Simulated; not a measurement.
# GaBGeH (quartet): one geometry, many settings

Aim: run GaBGeH (quartet) at one geometry under a spread of methods and options, and see what each costs and gives.

The runs use an electronic-structure code, Gaussian basis; the settings change from run to run.

28 further runs of the same task are left out: 4 for a known fault of the program, 8 that didn't finish, 16 set aside as unsound or not needed. Runs told in other sessions of the task aren't counted.

**1. The geometry**

The geometry is a PBE0/def2-TZVP stationary point (not a proven minimum) of the parent state, kept for this charge and spin. No spin-orbit coupling is included. The filled d shell of Ge, Ga may be among the frozen orbitals whatever the setting's name suggests.

4 atoms, charge 0, spin multiplicity 4.

Atoms are counted from 1 here; the program's logs count them from 0.

Bond lengths: B1–Ge2 1.894 Å, B1–Ga3 1.989 Å, Ge2–Ga3 2.532 Å, Ga3–H4 1.555 Å. Angles: Ge2–B1–Ga3 81.4°, B1–Ge2–Ga3 51.0°, B1–Ga3–Ge2 47.7°, B1–Ga3–H4 159.5°, Ge2–Ga3–H4 152.8°.

**2. BCCD(T)/6-31G**

in.yaml reads:

```yaml
crystal:
  periodic: [false, false, false]
  atoms:
    - {symbol: B, position_ang: [0.000000, -1.370482, 0.096984]}
    - {symbol: Ge, position_ang: [0.000000, 0.130907, 1.251342]}
    - {symbol: Ga, position_ang: [0.000000, 0.065420, -1.279968]}
    - {symbol: H, position_ang: [0.000000, 0.739999, -2.681488]}
basis:
  gaussian: {orbitals: 6-31G}
magnetization: {spin_polarized: false, initial_magnetization: 3}
hamiltonian: {xc: {name: B3LYP}}
correlation: {method: bccd_t, electrons: outside_noble_gas}
output: {forces: true}
```

On the command line:

```sh
> dft run in.yaml --threads 1 --pin off --events-out ev --progress --plain --max-ram 2393MiB
```

Output:

```text
Functional definition: B3LYP
  name "B3LYP"
  cite "Stephens, Devlin, Chabalowski & Frisch, J. Phys. Chem. 98, 11623 (1994) doi:10.1021/j100096a001"
  cite "Becke, Phys. Rev. A 38, 3098 (1988) doi:10.1103/PhysRevA.38.3098"
  cite "Lee, Yang & Parr, Phys. Rev. B 37, 785 (1988) doi:10.1103/PhysRevB.37.785"
  cite "Vosko, Wilk & Nusair, Can. J. Phys. 58, 1200 (1980) doi:10.1139/p80-159"
  parameter a0 = 0.2
  parameter ax = 0.72
  parameter ac = 0.81
  exchange = (1 - a0 - ax)*slater_x + ax*b88_x + a0*exact_x
  correlation = (1 - ac)*vwn_rpa_c + ac*lyp_c
658 factors; integrals over basis functions are off by at most 5.7e-4 eV
mean field evaluation 1: about -109565.1963 eV, gradient 2.4e1 eV
mean field evaluation 2: about -109565.2050 eV, gradient 2.4e1 eV
mean field evaluation 4: about -109566.2746 eV, gradient 1.2e1 eV
mean field evaluation 8: about -109567.2093 eV, gradient 5.6e-1 eV
mean field evaluation 16: about -109567.2119 eV, gradient 1.2e-3 eV
mean field evaluation 32: about -109567.1259 eV, gradient 1.1e0 eV
mean field -109567.21192829 eV, -4026.5207710410 hartree, gradient 2.8e-6 eV, S^2 3.750000; 5 other end points of the search recorded, 0 dependent functions left out
mean field evaluation 64: about -109472.5806 eV, gradient 5.4e-2 eV
mean field evaluation 96: about -109471.7261 eV, gradient 5.0e-1 eV
29 core orbitals not correlated: weight in the atoms' cores, before any rotation towards them, 0.989 or more for the frozen orbitals, at most 0.006 for the correlated occupied ones
reference -109471.79436301 eV, -4023.0142401932 hartree; 7, 4 occupied and 33, 36 virtual orbitals, 658 factors
second order -3.37159610 eV of doubles, -0.34807070 eV of singles
cycle   1  -4.02846866 eV  change   -3.1e-1 eV  update   7.7e-2
cycle   2  -4.19953384 eV  change   -1.7e-1 eV  update   3.0e-2
cycle   3  -4.25550722 eV  change   -5.6e-2 eV  update   1.6e-2
cycle   4  -4.25775789 eV  change   -2.3e-3 eV  update   6.8e-3
cycle   5  -4.25749625 eV  change    2.6e-4 eV  update   3.6e-3
cycle   6  -4.25690755 eV  change    5.9e-4 eV  update   2.0e-3
cycle   7  -4.25690326 eV  change    4.3e-6 eV  update   9.8e-4
cycle   8  -4.25707110 eV  change   -1.7e-4 eV  update   4.6e-4
cycle   9  -4.25704990 eV  change    2.1e-5 eV  update   2.2e-4
cycle  10  -4.25705202 eV  change   -2.1e-6 eV  update   9.5e-5
cycle  11  -4.25704733 eV  change    4.7e-6 eV  update   4.5e-5
cycle  12  -4.25704024 eV  change    7.1e-6 eV  update   2.0e-5
cycle  13  -4.25703429 eV  change    6.0e-6 eV  update   1.0e-5
cycle  14  -4.25702892 eV  change    5.4e-6 eV  update   5.1e-6
cycle  15  -4.25702843 eV  change    4.9e-7 eV  update   2.6e-6
cycle  16  -4.25702890 eV  change   -4.7e-7 eV  update   1.4e-6
cycle  17  -4.25702965 eV  change   -7.5e-7 eV  update   7.3e-7
cycle  18  -4.25702990 eV  change   -2.5e-7 eV  update   3.8e-7
cycle  19  -4.25702985 eV  change    4.9e-8 eV  update   2.1e-7
perturbative correction -0.17671049 eV, -0.0064939908 hartree
the calculation of the forces begins
Total energy: -109476.22810335 eV, -4023.1771771454 hartree
Atom 0 at     0.000000    -1.370482     0.096984 Å, force     0.000000    -4.742767    -0.430817 eV/Å
Atom 1 at     0.000000     0.130907     1.251342 Å, force    -0.000000     2.825916     2.150456 eV/Å
Atom 2 at     0.000000     0.065420    -1.279968 Å, force    -0.000000     1.796242    -1.266368 eV/Å
Atom 3 at     0.000000     0.739999    -2.681488 Å, force    -0.000000     0.120609    -0.453271 eV/Å
Dipole moment:     0.000000     0.118409    -0.122385 e Å
```

It took 40 s on 1 thread of Arm Neoverse N1, shared host; peak memory 0.25 GiB.

From the report: correlation -4.4337 eV; largest double amplitude 0.06.

**3. MP2 on UHF/cc-pVDZ**

in.yaml reads:

```yaml
crystal:
  periodic: [false, false, false]
  atoms:
    - {symbol: B, position_ang: [0.000000, -1.370482, 0.096984]}
    - {symbol: Ge, position_ang: [0.000000, 0.130907, 1.251342]}
    - {symbol: Ga, position_ang: [0.000000, 0.065420, -1.279968]}
    - {symbol: H, position_ang: [0.000000, 0.739999, -2.681488]}
basis:
  gaussian: {orbitals: cc-pVDZ}
magnetization: {spin_polarized: true, initial_magnetization: 3}
correlation: {method: mp2, electrons: outside_noble_gas}
```

Launched as before.

Output:

```text
Functional definition: HF
  name "HF"
  cite "Fock, Z. Phys. 61, 126 (1930) doi:10.1007/BF01340294"
  parent pbe
  exchange = exact_x
  correlation = 0
828 factors; integrals over basis functions are off by at most 6.5e-4 eV
mean field evaluation 1: about -109488.0934 eV, gradient 8.7e0 eV
mean field evaluation 2: about -109488.0990 eV, gradient 8.7e0 eV
mean field evaluation 4: about -109489.2341 eV, gradient 2.1e0 eV
mean field evaluation 8: about -109489.5018 eV, gradient 2.5e-1 eV
mean field evaluation 16: about -109487.9693 eV, gradient 6.8e0 eV
mean field evaluation 32: about -109489.4905 eV, gradient 6.3e-1 eV
mean field evaluation 64: about -109489.1931 eV, gradient 2.5e0 eV
mean field -109489.50817476 eV, -4023.6652107682 hartree, gradient 1.9e-6 eV, S^2 3.786443; 9 other end points of the search recorded, 0 dependent functions left out
29 core orbitals not correlated: weight in the atoms' cores, before any rotation towards them, 0.997 or more for the frozen orbitals, at most 0.003 for the correlated occupied ones
reference -109489.50817476 eV, -4023.6652107682 hartree; 7, 4 occupied and 37, 40 virtual orbitals, 828 factors
second order -4.71761369 eV of doubles, -0.00000000 eV of singles
Total energy: -109494.22578845 eV, -4023.8385798738 hartree
```

Wall time 19 s (1 thread of Arm Neoverse N1, shared host).

From the report: ⟨S²⟩ of the determinant 3.786 (pure quartet: 3.75).

**4. BCCD(T) on UHF/cc-pVDZ**

Edit in.yaml of step 3 so:

```diff
@@ -10,2 +10,2 @@
 magnetization: {spin_polarized: true, initial_magnetization: 3}
-correlation: {method: mp2, electrons: outside_noble_gas}
+correlation: {method: bccd_t, electrons: outside_noble_gas}
```

Launched as before.

Output:

```text
Functional definition: HF
  name "HF"
  cite "Fock, Z. Phys. 61, 126 (1930) doi:10.1007/BF01340294"
  parent pbe
  exchange = exact_x
  correlation = 0
828 factors; integrals over basis functions are off by at most 6.5e-4 eV
mean field evaluation 1: about -109488.0934 eV, gradient 8.7e0 eV
mean field evaluation 2: about -109488.0990 eV, gradient 8.7e0 eV
mean field evaluation 4: about -109489.2341 eV, gradient 2.1e0 eV
mean field evaluation 8: about -109489.5018 eV, gradient 2.5e-1 eV
mean field evaluation 16: about -109488.0930 eV, gradient 8.7e0 eV
mean field evaluation 32: about -109488.7696 eV, gradient 1.8e-6 eV
mean field evaluation 64: about -109488.7696 eV, gradient 3.5e-5 eV
mean field evaluation 96: about -109488.4632 eV, gradient 5.0e-1 eV
mean field evaluation 128: about -109487.9790 eV, gradient 7.0e-3 eV
mean field evaluation 160: about -109486.6754 eV, gradient 4.3e-1 eV
mean field evaluation 192: about -109486.7927 eV, gradient 3.8e-1 eV
mean field evaluation 224: about -109485.4192 eV, gradient 7.2e-2 eV
mean field evaluation 256: about -109486.5905 eV, gradient 7.9e-4 eV
mean field evaluation 288: about -109486.2153 eV, gradient 6.2e-1 eV
mean field evaluation 320: about -109488.3654 eV, gradient 2.8e0 eV
mean field evaluation 352: about -109488.5193 eV, gradient 2.0e-2 eV
mean field evaluation 384: about -109487.5482 eV, gradient 1.6e-2 eV
mean field evaluation 416: about -109486.8384 eV, gradient 1.8e-2 eV
mean field evaluation 448: about -109486.6814 eV, gradient 3.2e-1 eV
mean field evaluation 480: about -109486.6955 eV, gradient 2.0e-4 eV
mean field -109489.50817476 eV, -4023.6652107682 hartree, gradient 1.9e-6 eV, S^2 3.786443; 18 other end points of the search recorded, 0 dependent functions left out
determinant -109489.50817476 eV, -4023.6652107682 hartree, with singles and doubles -109495.21078364 eV, -4023.8747777793 hartree
determinant -109488.76962002 eV, -4023.6380693822 hartree, with singles and doubles -109494.52751421 eV, -4023.8496680909 hartree
determinant -109488.51940688 eV, -4023.6288742189 hartree, with singles and doubles -109494.34001409 eV, -4023.8427775886 hartree
determinant -109487.97905132 eV, -4023.6090165182 hartree, with singles and doubles -109493.53747249 eV, -4023.8132847288 hartree
determinant -109487.54819416 eV, -4023.5931828099 hartree, with singles and doubles -109493.35707643 eV, -4023.8066552959 hartree
determinant -109486.83865824 eV, -4023.5671078455 hartree, with singles and doubles -109492.89629477 eV, -4023.7897218820 hartree
determinant -109486.69551025 eV, -4023.5618472542 hartree, with singles and doubles -109492.77546324 eV, -4023.7852814051 hartree
determinant -109486.59046612 eV, -4023.5579869535 hartree, with singles and doubles -109491.99348957 eV, -4023.7565444030 hartree
determinant -109486.51673528 eV, -4023.5552773951 hartree, with singles and doubles -109492.37652372 eV, -4023.7706206483 hartree
determinant -109486.45248612 eV, -4023.5529162821 hartree, with singles and doubles -109492.22979327 eV, -4023.7652284036 hartree
determinant -109486.22389875 eV, -4023.5445158511 hartree, with singles and doubles -109492.06822792 eV, -4023.7592909867 hartree
29 core orbitals not correlated: weight in the atoms' cores, before any rotation towards them, 0.997 or more for the frozen orbitals, at most 0.003 for the correlated occupied ones
reference -109489.50817476 eV, -4023.6652107682 hartree; 7, 4 occupied and 37, 40 virtual orbitals, 828 factors
second order -4.71761369 eV of doubles, -0.00000000 eV of singles
cycle   1  -5.69541522 eV  change    7.2e-3 eV  update   1.5e-2
cycle   2  -5.69591334 eV  change   -5.0e-4 eV  update   6.1e-3
cycle   3  -5.69361741 eV  change    2.3e-3 eV  update   4.9e-3
cycle   4  -5.69249558 eV  change    1.1e-3 eV  update   3.4e-3
cycle   5  -5.69389810 eV  change   -1.4e-3 eV  update   1.7e-3
cycle   6  -5.69344665 eV  change    4.5e-4 eV  update   7.3e-4
cycle   7  -5.69347184 eV  change   -2.5e-5 eV  update   3.1e-4
cycle   8  -5.69350983 eV  change   -3.8e-5 eV  update   1.5e-4
cycle   9  -5.69348519 eV  change    2.5e-5 eV  update   7.9e-5
cycle  10  -5.69347045 eV  change    1.5e-5 eV  update   4.1e-5
cycle  11  -5.69347270 eV  change   -2.2e-6 eV  update   2.0e-5
cycle  12  -5.69347285 eV  change   -1.5e-7 eV  update   9.3e-6
perturbative correction -0.30787723 eV, -0.0113142796 hartree
Total energy: -109495.50952484 eV, -4023.8857563158 hartree
```

Wall time 75 s (1 thread of Arm Neoverse N1, shared host).

From the report: ⟨S²⟩ of the determinant 3.786 (pure quartet: 3.75); correlation -6.0014 eV; largest double amplitude 0.06.

**5. All runs side by side**

Where basis and cores are those of an earlier UCCSDT(Q)/cc-pVDZ run (-109495.5819 eV), and the records show the same count of frozen orbitals and kind of state, the miss against it is given; a blank cell means that this couldn't be shown.

| level | correlated | functions | energy (eV) | from UCCSDT(Q) (meV) | time |
| --- | --- | --- | --- | --- | --- |
| BCCD(T)/6-31G (on B3LYP orbitals) | outside noble gas | 69 | -109476.2281 |  | 40 s |
| MP2 on UHF/cc-pVDZ | outside noble gas | 73 | -109494.2258 | 1356.1 | 19 s |
| BCCD(T) on UHF/cc-pVDZ | outside noble gas | 73 | -109495.5095 | 72.3 | 75 s |

**6. Outcome**

| quantity | value |
| --- | --- |
| runs | 3 |
| quickest | MP2 on UHF/cc-pVDZ, 19 s |
| slowest | BCCD(T) on UHF/cc-pVDZ, 75 s |

In words: Total energies in different bases, with other cores or another treatment of relativity can't be set against each other. «valence» and «outside noble gas» are the program's key words; the logs give how many orbitals each freezes, and for Ga to Kr the 3d shell needn't follow the word's plain sense. Among the correlated runs with a miss given, it spans +72 to +1356 meV.
